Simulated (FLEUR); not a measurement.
# MoRu (P-6m2) in FLEUR: further runs

One crystal, MoRu, is run at these levels: LDA; tasks: band structure, equation of state.

Program: FLEUR MaX-R8.1 (later development tree). These are calculated values, not measurements. Logs are shortened: lines on timing, memory, paths and dates and some standing lists are left out, and cuts for length are marked.

## Step 1: The crystal as given

Symmetry: P-6m2, No. 187, hexagonal system. The conventional cell has a = 2.777 Å, b = 2.777 Å, c = 4.464 Å, α = 90.00°, β = 90.00°, γ = 120.00°. Around Ru (site symmetry -6m2) lie 6 Mo at 2.75 Å and 6 Ru at 2.78 Å. Around Mo (site symmetry -6m2) lie 6 Ru at 2.75 Å and 6 Mo at 2.78 Å.

The cell comes from a database or a generator and needn't be the stable form of this composition.

## Step 2: Band structure, LDA

Input file inp.xml:

```xml
<?xml version="1.0" encoding="UTF-8" standalone="no"?>
<fleurInput fleurInputVersion="0.39">
   <comment>
      MoRu                                                                                                
   </comment>
   <calculationSetup>
      <cutoffs Kmax="4.1" Gmax="12.7" GmaxXC="12.7" numbands="0"/>
      <scfLoop itmax="60" minDistance="0.00001" maxIterBroyd="15" imix="Anderson" alpha="0.05" precondParam="0.0" spinf="2.0" sdNocoIR="T"/>
      <coreElectrons ctail="T" frcor="F" kcrel="0" coretail_lmax="0"/>
      <xcFunctional name="vwn" relativisticCorrections="F"/>
      <magnetism jspins="1"/>
      <soc l_soc="F" theta="0.0" phi="0.0" spav="F"/>
      <expertModes spex="0" secvar="F"/>
      <geometryOptimization l_f="F" forcealpha="1.0" forcemix="BFGS" epsdisp="0.00001" epsforce="0.00001"/>
      <ldaU l_linMix="F" mixParam="0.05" spinf="1.0"/>
   </calculationSetup>
   <cell>
      <bzIntegration valenceElectrons="30.0" mode="hist" fermiSmearingEnergy="0.00183747">
         <kPointListSelection listName="default-1"/>
         <!-- k-points included here -->
         <xi:include xmlns:xi="http://www.w3.org/2001/XInclude" href="kpts.xml"> </xi:include>
      </bzIntegration>
      <!-- symmetry operations included here -->
      <xi:include xmlns:xi="http://www.w3.org/2001/XInclude" href="sym.xml"> </xi:include>
      <bulkLattice scale="1.0">
         <bravaisMatrix>
[... 34 lines left out ...]
         <energyParameters s="5" p="5" d="4" f="4"/>
         <lo type="SCLO" l="0" n="4" eDeriv="0"/>
         <lo type="SCLO" l="1" n="4" eDeriv="0"/>
         <lo type="SCLO" l="1" n="4" eDeriv="1"/>
         <lo type="SCLO" l="2" n="4" eDeriv="2"/>
         <lo type="SCLO" l="3" n="4" eDeriv="2"/>
      </species>
   </atomSpecies>
   <atomGroups>
      <atomGroup species="Ruthenium (Ru)">
         <relPos label="                   1">1.000/3.000 -1.000/3.000 1.000/2.000</relPos>
         <force calculate="T" relaxXYZ="TTT"/>
      </atomGroup>
      <atomGroup species="Molybdenum (Mo)">
         <relPos label="                   2">-1.000/3.000 1.000/3.000 .0000000000</relPos>
         <force calculate="T" relaxXYZ="TTT"/>
      </atomGroup>
   </atomGroups>
   <output dos="F" band="F" slice="F">
      <checks vchk="F" cdinf="F"/>
      <bandDOS minEnergy="-.5*Htr" maxEnergy="0.5*Htr" sigma="0.015" storeEVData="T"/>
      <vacuumDOS vacdos="F" integ="F" star="F" nstars="0" locx1="0.0" locy1="0.0" locx2="0.0" locy2="0.0" nstm="0" tworkf="0.0"/>
      <unfoldingBand unfoldBand="F" supercellX="1" supercellY="1" supercellZ="1"/>
      <plotting iplot="0" polar="F">
         <plot TwoD="T" vec1="  1.0  0.0  0.0" vec2="  0.0  1.0  0.0" vec3="  0.0  0.0  1.0" zero="  0.0  0.0  0.0" file="plot"/>
      </plotting>
      <chargeDensitySlicing numkpt="0" minEigenval="0.0" maxEigenval="0.0" nnne="0" pallst="F"/>
      <specialOutput eonly="F"/>
      <moessbauerParams electricFieldGradient="T" isomerShift="T" coreHyperfine="T" valenceHyperfine="T"/>
      <magneticCircularDichroism mcd="F" energyLo="-10.0" energyUp="0.0"/>
   </output>
  <!-- We include the file relax.xml here to enable relaxations (see documentation) -->
  <xi:include xmlns:xi="http://www.w3.org/2001/XInclude" href="relax.xml"> <xi:fallback/> </xi:include>
</fleurInput>
```

Input file crystal.txt:

```
MoRu
&input cartesian=F /
2.7774147960  0.0000000000  0.0000000000
-1.3887073980  2.4053117702  0.0000000000
0.0000000000  0.0000000000  4.4637070000
1.8897261246
1.0 1.0 1.0

2
44 0.3333333333  0.6666666667  0.5000000000
42 0.6666666666  0.3333333334  0.0000000000

&kpt div1=11 div2=11 div3=6 gamma=T /
```

Input file inp.xml (bands):

```
<?xml version="1.0" encoding="UTF-8" standalone="no"?>
<fleurInput fleurInputVersion="0.39">
   <comment>
      MoRu                                                                                                
   </comment>
   <calculationSetup>
      <cutoffs Kmax="4.1" Gmax="12.7" GmaxXC="12.7" numbands="0"/>
      <scfLoop itmax="60" minDistance="0.00001" maxIterBroyd="15" imix="Anderson" alpha="0.05" precondParam="0.0" spinf="2.0" sdNocoIR="T"/>
      <coreElectrons ctail="T" frcor="F" kcrel="0" coretail_lmax="0"/>
      <xcFunctional name="vwn" relativisticCorrections="F"/>
      <magnetism jspins="1"/>
      <soc l_soc="F" theta="0.0" phi="0.0" spav="F"/>
      <expertModes spex="0" secvar="F"/>
      <geometryOptimization l_f="F" forcealpha="1.0" forcemix="BFGS" epsdisp="0.00001" epsforce="0.00001"/>
      <ldaU l_linMix="F" mixParam="0.05" spinf="1.0"/>
   </calculationSetup>
   <cell>
      <bzIntegration valenceElectrons="30.0" mode="hist" fermiSmearingEnergy="0.00183747">
         <kPointListSelection listName="path-1"/>
         <!-- k-points included here -->
         <xi:include xmlns:xi="http://www.w3.org/2001/XInclude" href="kpts.xml"> </xi:include>
      </bzIntegration>
      <!-- symmetry operations included here -->
      <xi:include xmlns:xi="http://www.w3.org/2001/XInclude" href="sym.xml"> </xi:include>
      <bulkLattice scale="1.0">
         <bravaisMatrix>
[... 35 lines left out ...]
         <lo type="SCLO" l="0" n="4" eDeriv="0"/>
         <lo type="SCLO" l="1" n="4" eDeriv="0"/>
         <lo type="SCLO" l="1" n="4" eDeriv="1"/>
         <lo type="SCLO" l="2" n="4" eDeriv="2"/>
         <lo type="SCLO" l="3" n="4" eDeriv="2"/>
      </species>
   </atomSpecies>
   <atomGroups>
      <atomGroup species="Ruthenium (Ru)">
         <relPos label="                   1">1.000/3.000 -1.000/3.000 1.000/2.000</relPos>
         <force calculate="T" relaxXYZ="TTT"/>
      </atomGroup>
      <atomGroup species="Molybdenum (Mo)">
         <relPos label="                   2">-1.000/3.000 1.000/3.000 .0000000000</relPos>
         <force calculate="T" relaxXYZ="TTT"/>
      </atomGroup>
   </atomGroups>
   <output dos="F" band="T" slice="F">
      <checks vchk="F" cdinf="F"/>
      <bandDOS minEnergy="-.5*Htr" maxEnergy="0.5*Htr" sigma="0.015" storeEVData="T"/>
      <vacuumDOS vacdos="F" integ="F" star="F" nstars="0" locx1="0.0" locy1="0.0" locx2="0.0" locy2="0.0" nstm="0" tworkf="0.0"/>
      <unfoldingBand unfoldBand="F" supercellX="1" supercellY="1" supercellZ="1"/>
      <plotting iplot="0" polar="F">
         <plot TwoD="T" vec1="  1.0  0.0  0.0" vec2="  0.0  1.0  0.0" vec3="  0.0  0.0  1.0" zero="  0.0  0.0  0.0" file="plot"/>
      </plotting>
      <chargeDensitySlicing numkpt="0" minEigenval="0.0" maxEigenval="0.0" nnne="0" pallst="F"/>
      <specialOutput eonly="F"/>
      <moessbauerParams electricFieldGradient="T" isomerShift="T" coreHyperfine="T" valenceHyperfine="T"/>
      <magneticCircularDichroism mcd="F" energyLo="-10.0" energyUp="0.0"/>
   </output>
  <!-- We include the file relax.xml here to enable relaxations (see documentation) -->
  <xi:include xmlns:xi="http://www.w3.org/2001/XInclude" href="relax.xml"> <xi:fallback/> </xi:include>
</fleurInput>
```

Potentials or basis: all-electron, FLAPW.

Run with:

```
$ inpgen -f crystal.txt -profile fastHighL
$ # inp.xml edited to the form shown
$ fleur_MPI
$ fleur_MPI   # second run, on inp.xml (bands)
```

The program printed:

```text
Welcome to FLEUR        (www.flapw.de)
      MaX-Release 8.1          (www.max-centre.eu)

 ========== k-point set info ==========
 Selected k-point list: default-1
 k-point list type: mesh
 11 x 11 x 6
 Number of k points: 64

 ------------Calculation Setup---------------------------
 Number of MPI-tasks      :            1
 Number of PE/node        :            1
 Number of OMP-threads    :            1
 Most efficient MPI parallelization for:
           1           2           4           8          16          32          64
 Additional eigenvalue parallelization possible
 Number of basis functions:          318
 Approximate size of matrices (H+S) per k-point:         0.003 GB
 --------------------------------------------------------
 Iteration:     1   Distance:      17.69043579 me/bohr^3
 Iteration:     2   Distance:      15.70509216 me/bohr^3
 Iteration:     3   Distance:       6.60465329 me/bohr^3
 Iteration:     4   Distance:       4.71886607 me/bohr^3
 Iteration:     5   Distance:       6.20224302 me/bohr^3
 Iteration:     6   Distance:       1.19317901 me/bohr^3
 Iteration:     7   Distance:       1.07346196 me/bohr^3
 Iteration:     8   Distance:       0.18469910 me/bohr^3
 Iteration:     9   Distance:       0.37200822 me/bohr^3
 Iteration:    10   Distance:       0.03101952 me/bohr^3
 Iteration:    11   Distance:       0.04864364 me/bohr^3
 Iteration:    12   Distance:       0.00713823 me/bohr^3
 Iteration:    13   Distance:       0.00726543 me/bohr^3
 Iteration:    14   Distance:       0.00117763 me/bohr^3
 Iteration:    15   Distance:       0.00043516 me/bohr^3
 Iteration:    16   Distance:       0.00019141 me/bohr^3
 Iteration:    17   Distance:       0.00014580 me/bohr^3
 Iteration:    18   Distance:       0.00003645 me/bohr^3
 Iteration:    19   Distance:       0.00000923 me/bohr^3

 ********************************************************************
 Run finished successfully
 Stop message:
   all done
 ********************************************************************
```

Wall time 98 s (1 thread of AMD EPYC 7R43 (Zen 3), shared host); peak memory 0.06 GiB.

What came out:

```yaml
Free_energy: -233280.5595 eV
Band_gap_along_the_path: none (metal or under the smearing width)
Valence_electrons_inside_the_program's_atomic_spheres: Ru 14.43; Mo 12.01 (radii Ru 2.41, Mo 2.41 bohr)
```

Levels at the corners of the path, in eV from the Fermi level:
| point | band 13 | band 14 | band 15 | band 16 | band 17 | band 18 |
| --- | --- | --- | --- | --- | --- | --- |
| Γ | -1.36 | -0.33 | -0.33 | -0.29 | -0.29 | 1.66 |
| M | -1.02 | -0.94 | -0.36 | 1.79 | 3.42 | 4.50 |
| K | -2.12 | -1.34 | 0.12 | 2.02 | 2.54 | 2.66 |
| Γ | -1.36 | -0.33 | -0.33 | -0.29 | -0.29 | 1.66 |
| A | -1.97 | -1.36 | -1.25 | -1.25 | 1.31 | 1.31 |
| L | -0.55 | 0.93 | 0.99 | 1.92 | 1.97 | 3.81 |
| H | -2.13 | -1.09 | -0.08 | 0.18 | 2.10 | 3.14 |
| A | -1.97 | -1.36 | -1.25 | -1.25 | 1.31 | 1.31 |
| L | -0.55 | 0.93 | 0.99 | 1.92 | 1.97 | 3.81 |
| M | -1.02 | -0.94 | -0.36 | 1.79 | 3.42 | 4.50 |
| K | -2.12 | -1.34 | 0.12 | 2.02 | 2.54 | 2.66 |
| H | -2.13 | -1.09 | -0.08 | 0.18 | 2.10 | 3.14 |

Core levels (eV from the Fermi level):
| atom | levels |
| --- | --- |
| 1 Ru | 1s1/2 -21893.2, 2s1/2 -3144.7, 2p1/2 -2907.4, 2p3/2 -2776.7, 3s1/2 -550.0, 3p1/2 -457.9, 3p3/2 -435.7, 3d3/2 -272.0, 3d5/2 -267.6 |
| 2 Mo | 1s1/2 -19781.8, 2s1/2 -2790.9, 2p1/2 -2569.0, 2p3/2 -2462.6, 3s1/2 -471.4, 3p1/2 -386.9, 3p3/2 -369.3, 3d3/2 -219.4, 3d5/2 -216.1 |

## Step 3: Equation of state, LDA, 14.02 Å³/atom (volume scaled by 0.94)

Changes to inp.xml since step 2:

```diff
@@ -6,3 +6,3 @@
    <calculationSetup>
-      <cutoffs Kmax="4.1" Gmax="12.7" GmaxXC="12.7" numbands="0"/>
+      <cutoffs Kmax="4.21" Gmax="13.0" GmaxXC="13.0" numbands="0"/>
       <scfLoop itmax="60" minDistance="0.00001" maxIterBroyd="15" imix="Anderson" alpha="0.05" precondParam="0.0" spinf="2.0" sdNocoIR="T"/>
@@ -24,3 +24,3 @@
       <xi:include xmlns:xi="http://www.w3.org/2001/XInclude" href="sym.xml"> </xi:include>
-      <bulkLattice scale="1.0">
+      <bulkLattice scale="0.9795861087">
          <bravaisMatrix>
@@ -34,3 +34,3 @@
       <species name="Ruthenium (Ru)" element="Ru" atomicNumber="44">
-         <mtSphere radius="2.41" gridPoints="797" logIncrement="0.016"/>
+         <mtSphere radius="2.33" gridPoints="797" logIncrement="0.016"/>
          <atomicCutoffs lmax="10" lnonsphr="10"/>
@@ -51,3 +51,3 @@
       <species name="Molybdenum (Mo)" element="Mo" atomicNumber="42">
-         <mtSphere radius="2.41" gridPoints="797" logIncrement="0.016"/>
+         <mtSphere radius="2.33" gridPoints="797" logIncrement="0.016"/>
          <atomicCutoffs lmax="10" lnonsphr="10"/>
```

Potentials or basis: all-electron, FLAPW.

Run with:

```
$ inpgen -f crystal.txt -profile fastHighL
$ # inp.xml edited to the form shown
$ fleur_MPI
```

It took 87 s on 1 thread of AMD EPYC 7R43 (Zen 3), shared host; peak memory 0.08 GiB.

It converged, with:

```yaml
Free_energy: -233280.6508 eV
Band_gap_on_the_k_mesh: none (metal or under the smearing width)
Valence_electrons_inside_the_program's_atomic_spheres: Ru 14.24; Mo 11.84 (radii Ru 2.33, Mo 2.33 bohr)
```

## Step 4: Equation of state, LDA, 14.31 Å³/atom (volume scaled by 0.96)

Changes to inp.xml since step 3:

```diff
@@ -24,3 +24,3 @@
       <xi:include xmlns:xi="http://www.w3.org/2001/XInclude" href="sym.xml"> </xi:include>
-      <bulkLattice scale="0.9795861087">
+      <bulkLattice scale="0.9864848297">
          <bravaisMatrix>
```

Run with:

```
$ inpgen -f crystal.txt -profile fastHighL
$ # inp.xml edited to the form shown
$ fleur_MPI
```

Wall time 68 s (1 thread of AMD EPYC 7R43 (Zen 3), shared host); peak memory 0.09 GiB.

It converged, with:

| Item | Value |
| --- | --- |
| Free energy | -233280.6418 eV |
| Band gap on the k mesh | none (metal or under the smearing width) |
| Valence electrons inside the program's atomic spheres | Ru 14.20; Mo 11.80 (radii Ru 2.33, Mo 2.33 bohr) |

## Step 5: Equation of state, LDA, 14.91 Å³/atom

Changes to inp.xml since step 4:

```diff
@@ -24,3 +24,3 @@
       <xi:include xmlns:xi="http://www.w3.org/2001/XInclude" href="sym.xml"> </xi:include>
-      <bulkLattice scale="0.9864848297">
+      <bulkLattice scale="1.0000000000">
          <bravaisMatrix>
```

Run with:

```
$ inpgen -f crystal.txt -profile fastHighL
$ # inp.xml edited to the form shown
$ fleur_MPI
```

Run time: 75 s. Hardware: 1 thread of AMD EPYC 7R43 (Zen 3), shared host; peak memory 0.09 GiB.

It converged, with:

```yaml
Free_energy: -233280.5579 eV
Band_gap_on_the_k_mesh: none (metal or under the smearing width)
Valence_electrons_inside_the_program's_atomic_spheres: Ru 14.13; Mo 11.72 (radii Ru 2.33, Mo 2.33 bohr)
```

## Step 6: Equation of state, LDA, 15.51 Å³/atom (volume scaled by 1.04)

Changes to inp.xml since step 5:

```diff
@@ -24,3 +24,3 @@
       <xi:include xmlns:xi="http://www.w3.org/2001/XInclude" href="sym.xml"> </xi:include>
-      <bulkLattice scale="1.0000000000">
+      <bulkLattice scale="1.0131594038">
          <bravaisMatrix>
```

Potentials or basis: all-electron, FLAPW.

Run with:

```
$ inpgen -f crystal.txt -profile fastHighL
$ # inp.xml edited to the form shown
$ fleur_MPI
```

Wall time 1.7 min (1 thread of AMD EPYC 7R43 (Zen 3), shared host); peak memory 0.09 GiB.

It converged, with:

| Item | Value |
| --- | --- |
| Free energy | -233280.4016 eV |
| Band gap on the k mesh | none (metal or under the smearing width) |
| Valence electrons inside the program's atomic spheres | Ru 14.07; Mo 11.66 (radii Ru 2.33, Mo 2.33 bohr) |

## Step 7: Equation of state, LDA, 15.80 Å³/atom (volume scaled by 1.06)

Changes to inp.xml since step 6:

```diff
@@ -24,3 +24,3 @@
       <xi:include xmlns:xi="http://www.w3.org/2001/XInclude" href="sym.xml"> </xi:include>
-      <bulkLattice scale="1.0131594038">
+      <bulkLattice scale="1.0196128224">
          <bravaisMatrix>
```

Run with:

```
$ inpgen -f crystal.txt -profile fastHighL
$ # inp.xml edited to the form shown
$ fleur_MPI
```

Run time: 78 s. Hardware: 1 thread of AMD EPYC 7R43 (Zen 3), shared host; peak memory 0.09 GiB.

Results (log left out):

* Free energy: -233280.3012 eV
* Band gap on the k mesh: none (metal or under the smearing width)
* Valence electrons inside the program's atomic spheres: Ru 14.05; Mo 11.63 (radii Ru 2.33, Mo 2.33 bohr)

## Step 8: Equation of state, LDA

Potentials or basis: all-electron, FLAPW.

This step only gathers the single runs of the series.

Results:

| Quantity | Value |
| --- | --- |
| Equilibrium volume | 14.05 Å³/atom (rough: see the caveat) |
| Bulk modulus at fixed shape and positions | 319 GPa (rough) |

Energy against volume, from the lowest point:
```csv
volume (Å³/atom),energy (meV/atom)
14.015,0.00
14.314,4.51
14.910,46.43
15.506,124.59
15.805,174.80
```

Caveat: the minimum lies near or beyond the end of the volumes run; the cell was scaled at fixed shape and fractional positions, which overstates the stiffness of a crystal with free parameters, most of all of layers and chains.
